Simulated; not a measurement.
# AlH4OSSi radical: single points with varied inputs, part 2 of 2

Gaussian basis; the settings change from run to run. The steps go on from the part before.

### 7 wB97/def2-TZVPD

Set apart from the defaults: restricted open-shell orbitals, atoms shaken by 0.15 Å.

The input, in.yaml:

```yaml
crystal:
  periodic: [false, false, false]
  atoms:
    - {symbol: Si, position_ang: [-0.411441, 1.473206, -0.136645]}
    - {symbol: O, position_ang: [0.185359, 0.113649, 0.364606]}
    - {symbol: Al, position_ang: [0.874139, -1.372505, 1.110189]}
    - {symbol: S, position_ang: [0.191151, -2.905884, 0.413055]}
    - {symbol: H, position_ang: [-1.134194, 1.165844, -1.475810]}
    - {symbol: H, position_ang: [-0.926376, 2.342918, 0.851115]}
    - {symbol: H, position_ang: [0.953927, 2.048425, -1.043973]}
    - {symbol: H, position_ang: [-0.199719, -2.543599, -0.770741]}
basis:
  gaussian: {orbitals: def2-TZVPD}
magnetization: {spin_polarized: false, initial_magnetization: 1}
hamiltonian: {xc: {name: wB97}}
output: {forces: true}
```

Run with:

```sh
dft run in.yaml --threads 4 --pin off --events-out ev --progress --plain --max-ram 10444MiB
```

Output, shortened:

```text
Functional definition: wB97
  name "wB97"
  cite "Chai & Head-Gordon, J. Chem. Phys. 128, 084106 (2008) doi:10.1063/1.2834918"
  cite "Becke, J. Chem. Phys. 107, 8554 (1997) doi:10.1063/1.475007"
[...]
  # The coefficients of nought are those of the uniform gas.
[...]
      + integral(e_c_pw_opposite_spin*poly(b97_u_opposite, 1, cos1, cos2, cos3, cos4))
1220 factors; their error is unknown
544 factors; integrals over basis functions are off by at most 8.7e-5 eV
[...]
mean field -27422.60923121 eV, -1007.7623015349 hartree, gradient 5.7e-5 eV, S^2 0.750000; 0 other end points of the search recorded, 0 dependent functions left out
[...]
reference -27422.60921966 eV, -1007.7623011103 hartree; 28, 27 occupied and 180, 181 virtual orbitals, 1220 factors
Total energy: -27422.60921966 eV, -1007.7623011103 hartree
Atom 0 at    -0.411441     1.473206    -0.136645 Å, force     2.881404     0.823665    -5.286694 eV/Å
Atom 1 at     0.185359     0.113649     0.364606 Å, force     1.100739    -3.281988     2.234434 eV/Å
Atom 2 at     0.874139    -1.372505     1.110189 Å, force     3.001306    10.811250     3.195582 eV/Å
Atom 3 at     0.191151    -2.905884     0.413055 Å, force    -3.430480   -10.147843    -2.935336 eV/Å
Atom 4 at    -1.134194     1.165844    -1.475810 Å, force    -0.519008     0.397782     1.335296 eV/Å
Atom 5 at    -0.926376     2.342918     0.851115 Å, force    -0.710205     0.805482     0.800182 eV/Å
Atom 6 at     0.953927     2.048425    -1.043973 Å, force    -1.876122    -0.001981     1.692908 eV/Å
Atom 7 at    -0.199719    -2.543599    -0.770741 Å, force    -0.447634     0.593632    -1.036373 eV/Å
Dipole moment:    -0.116807    -0.292753     0.179889 e Å
```

It took 8 s on 4 threads of Intel Xeon Platinum 8488C, shared host; peak memory 0.63 GiB.

Largest force 11.666 eV/Å, dipole 1.74 D.

### 8 B2PLYP/def2-mTZVP

This run has coordinates scaled by 1.05, relativity set to none, the search for lower states set to off.

The input, in.yaml:

```yaml
crystal:
  periodic: [false, false, false]
  atoms:
    - {symbol: Si, position_ang: [-0.161643, 1.547364, -0.249176]}
    - {symbol: O, position_ang: [0.289577, 0.041941, 0.421612]}
    - {symbol: Al, position_ang: [0.862792, -1.370762, 1.319535]}
    - {symbol: S, position_ang: [0.352518, -3.458673, 0.461767]}
    - {symbol: H, position_ang: [-1.180236, 1.324029, -1.411080]}
    - {symbol: H, position_ang: [-0.827631, 2.447384, 0.839058]}
    - {symbol: H, position_ang: [1.095071, 2.281964, -0.813244]}
    - {symbol: H, position_ang: [-0.333533, -2.873096, -0.627063]}
basis:
  gaussian: {orbitals: def2-mTZVP}
magnetization: {spin_polarized: true, initial_magnetization: 1}
hamiltonian: {xc: {name: B2PLYP}, pseudopotentials: {relativity: none}}
scf: {lower_state_search: off}
output: {forces: true}
```

Launched as before.

Output, shortened:

```text
Functional definition: B2PLYP
  name "B2PLYP"
  cite "Grimme, J. Chem. Phys. 124, 034108 (2006) doi:10.1063/1.2148954"
  cite "Becke, Phys. Rev. A 38, 3098 (1988) doi:10.1103/PhysRevA.38.3098"
  cite "Lee, Yang & Parr, Phys. Rev. B 37, 785 (1988) doi:10.1103/PhysRevB.37.785"
[...]
923 factors; integrals over basis functions are off by at most 7.2e-4 eV
[...]
mean field -27408.67160578 eV, -1007.2501032475 hartree, gradient 5.5e-6 eV, S^2 0.754278; 0 other end points of the search recorded, 0 dependent functions left out
16 core orbitals not correlated: weight in the atoms' cores, before any rotation towards them, 1.000 or more for the frozen orbitals, at most 0.000 for the correlated occupied ones
reference -27408.67178162 eV, -1007.2501097094 hartree; 12, 11 occupied and 74, 75 virtual orbitals, 923 factors
second order -15.47620606 eV of doubles, -0.00000000 eV of singles
[...]
Total energy: -27412.85035725 eV, -1007.4036695317 hartree
Atom 0 at    -0.161643     1.547364    -0.249176 Å, force     0.185259    -0.553103     0.280114 eV/Å
Atom 1 at     0.289577     0.041941     0.421612 Å, force    -0.029179     0.337651    -0.013687 eV/Å
Atom 2 at     0.862792    -1.370762     1.319535 Å, force    -0.708915     0.579494    -1.127930 eV/Å
Atom 3 at     0.352518    -3.458673     0.461767 Å, force    -0.429226     1.439717    -0.660615 eV/Å
Atom 4 at    -1.180236     1.324029    -1.411080 Å, force     0.852600     0.157430     0.974871 eV/Å
Atom 5 at    -0.827631     2.447384     0.839058 Å, force     0.556860    -0.763597    -0.888440 eV/Å
Atom 6 at     1.095071     2.281964    -0.813244 Å, force    -1.032146    -0.629743     0.477131 eV/Å
Atom 7 at    -0.333533    -2.873096    -0.627063 Å, force     0.604748    -0.567850     0.958556 eV/Å
Dipole moment:     0.051933     0.265462     0.090509 e Å
Checks for a lower state left out: starts, cluster_reference, orbital_swaps, neighbouring_geometries, increment
```

Run time: 3.9 s. Hardware: 4 threads of Intel Xeon Platinum 8488C, shared host.

Largest force 1.641 eV/Å, dipole 1.37 D, ⟨S²⟩ 0.754.

### 9 MP2/def2-TZVPD

This run has atoms shaken by 0.15 Å, the search for lower states set to full.

The input, in.yaml:

```yaml
crystal:
  periodic: [false, false, false]
  atoms:
    - {symbol: Si, position_ang: [-0.030951, 1.321868, -0.272362]}
    - {symbol: O, position_ang: [0.340030, -0.011150, 0.191126]}
    - {symbol: Al, position_ang: [0.834041, -1.250638, 1.324319]}
    - {symbol: S, position_ang: [0.219286, -3.348065, 0.423391]}
    - {symbol: H, position_ang: [-1.528102, 0.971065, -1.556359]}
    - {symbol: H, position_ang: [-0.664841, 2.565962, 0.551558]}
    - {symbol: H, position_ang: [1.111662, 2.297522, -0.746923]}
    - {symbol: H, position_ang: [-0.192610, -2.460960, -0.522871]}
basis:
  gaussian: {orbitals: def2-TZVPD}
magnetization: {spin_polarized: true, initial_magnetization: 1}
hamiltonian: {xc: {name: HF}}
correlation: {method: mp2}
scf: {lower_state_search: full}
```

Same command.

Output, shortened:

```text
Functional definition: HF
  name "HF"
  cite "Fock, Z. Phys. 61, 126 (1930) doi:10.1007/BF01340294"
  parent pbe
[...]
1362 factors; integrals over basis functions are off by at most 1.2e-3 eV
[...]
mean field -27365.44595212 eV, -1005.6615897751 hartree, gradient 2.3e-6 eV, S^2 0.760134; 4 other end points of the search recorded, 0 dependent functions left out
16 core orbitals not correlated: weight in the atoms' cores, before any rotation towards them, 1.000 or more for the frozen orbitals, at most 0.000 for the correlated occupied ones
reference -27365.44595212 eV, -1005.6615897751 hartree; 12, 11 occupied and 180, 181 virtual orbitals, 1362 factors
second order -15.74736820 eV of doubles, -0.00000000 eV of singles
Total energy: -27381.19332033 eV, -1006.2402948826 hartree
```

Wall time 7.5 s (4 threads of Intel Xeon Platinum 8488C, shared host); peak memory 0.6 GiB.

⟨S²⟩ 0.760.

### 10 BLYP/6-31G*

This run has charge -1, multiplicity 1, D3(BJ) with three-body dispersion, relativity set to none, high accuracy.

The input, in.yaml:

```yaml
crystal:
  periodic: [false, false, false]
  atoms:
    - {symbol: Si, position_ang: [-0.153946, 1.473680, -0.237310]}
    - {symbol: O, position_ang: [0.275787, 0.039944, 0.401535]}
    - {symbol: Al, position_ang: [0.821706, -1.305488, 1.256700]}
    - {symbol: S, position_ang: [0.335731, -3.293974, 0.439778]}
    - {symbol: H, position_ang: [-1.124034, 1.260980, -1.343885]}
    - {symbol: H, position_ang: [-0.788220, 2.330842, 0.799103]}
    - {symbol: H, position_ang: [1.042925, 2.173299, -0.774518]}
    - {symbol: H, position_ang: [-0.317650, -2.736281, -0.597203]}
basis:
  gaussian: {orbitals: "6-31G*"}
total_charge: -1
hamiltonian: {xc: {name: BLYP}, dispersion: d3bjatm, pseudopotentials: {relativity: none}}
accuracy: high
output: {forces: true}
```

The command is unchanged.

Output, shortened:

```text
Functional definition: BLYP
  name "BLYP"
  cite "Becke, Phys. Rev. A 38, 3098 (1988) doi:10.1103/PhysRevA.38.3098"
  cite "Lee, Yang & Parr, Phys. Rev. B 37, 785 (1988) doi:10.1103/PhysRevB.37.785"
[...]
1645 factors; integrals over basis functions are off by at most 7.6e-9 eV
[...]
mean field -27423.29415872 eV, -1007.7874721565 hartree, gradient 3.8e-8 eV, S^2 0.000000; 0 other end points of the search recorded, 0 dependent functions left out
[...]
reference -27423.29421506 eV, -1007.7874742271 hartree; 28, 28 occupied and 52, 52 virtual orbitals, 1645 factors
Total energy: -27423.70240908 eV, -1007.8024750807 hartree
Atom 0 at    -0.153946     1.473680    -0.237310 Å, force     0.198291    -0.777509     0.290461 eV/Å
Atom 1 at     0.275787     0.039944     0.401535 Å, force    -0.987233     1.453534    -1.585923 eV/Å
Atom 2 at     0.821706    -1.305488     1.256700 Å, force     1.949802    -0.278266     3.136969 eV/Å
Atom 3 at     0.335731    -3.293974     0.439778 Å, force    -0.387529    -1.536792    -0.651091 eV/Å
Atom 4 at    -1.124034     1.260980    -1.343885 Å, force    -0.301823     0.312696    -0.379428 eV/Å
Atom 5 at    -0.788220     2.330842     0.799103 Å, force    -0.208725     0.420227     0.068658 eV/Å
Atom 6 at     1.042925     2.173299    -0.774518 Å, force     0.137873     0.403107    -0.235959 eV/Å
Atom 7 at    -0.317650    -2.736281    -0.597203 Å, force    -0.400657     0.003003    -0.643688 eV/Å
Dipole moment:    -0.537685     0.650947    -0.847830 e Å
```

It took 2.1 s on 4 threads of Intel Xeon Platinum 8488C, shared host.

Largest force 3.704 eV/Å.

### 11 All runs side by side

```csv
level,charge,multiplicity,geometry,functions,energy (eV),time
LC-wPBE/aug-cc-pVTZ,0,2,relaxed,288,-27417.486,6.5 s
rPW86-PBE/def2-mTZVPP,0,2,relaxed,120,-27455.093,3.1 s
BLYP/aug-cc-pVDZ,0,2,shaken,140,-27421.872,2.1 s
SPW92/def2-SVP,0,2,relaxed,88,-27301.720,0.4 s
SVWN5/aug-cc-pVDZ,0,2,"relaxed, point charge",140,-27312.219,4.2 s
wB97/def2-TZVPD,0,2,shaken,208,-27422.609,8 s
B2PLYP/def2-mTZVP,0,2,scaled,102,-27412.850,3.9 s
MP2/def2-TZVPD,0,2,shaken,208,-27381.193,7.5 s
BLYP/6-31G*,-1,1,relaxed,80,-27423.702,2.1 s
```

### 12 What came out

The summary covers parts 1 to 2.

```
                                         quantity                  value
                                             runs                      9
                                         quickest  SPW92/def2-SVP, 0.4 s
                                          slowest   wB97/def2-TZVPD, 8 s
spread of total energies, same state and geometry               153.4 eV
                  dipole, same state and geometry         0.76 to 0.98 D
```

What this shows: wB97/def2-TZVPD took 20 times as long as SPW92/def2-SVP. The jobs differ in tasks and options as well as level. The totals spread over 153 eV; they can't be compared across methods or bases. At the PBE0-D4/def2-TZVP geometry and in the same state, the sound runs without point charges leave forces up to 0.85 eV/Å (rPW86-PBE/def2-mTZVPP), against 11.7 eV/Å where the atoms were moved.
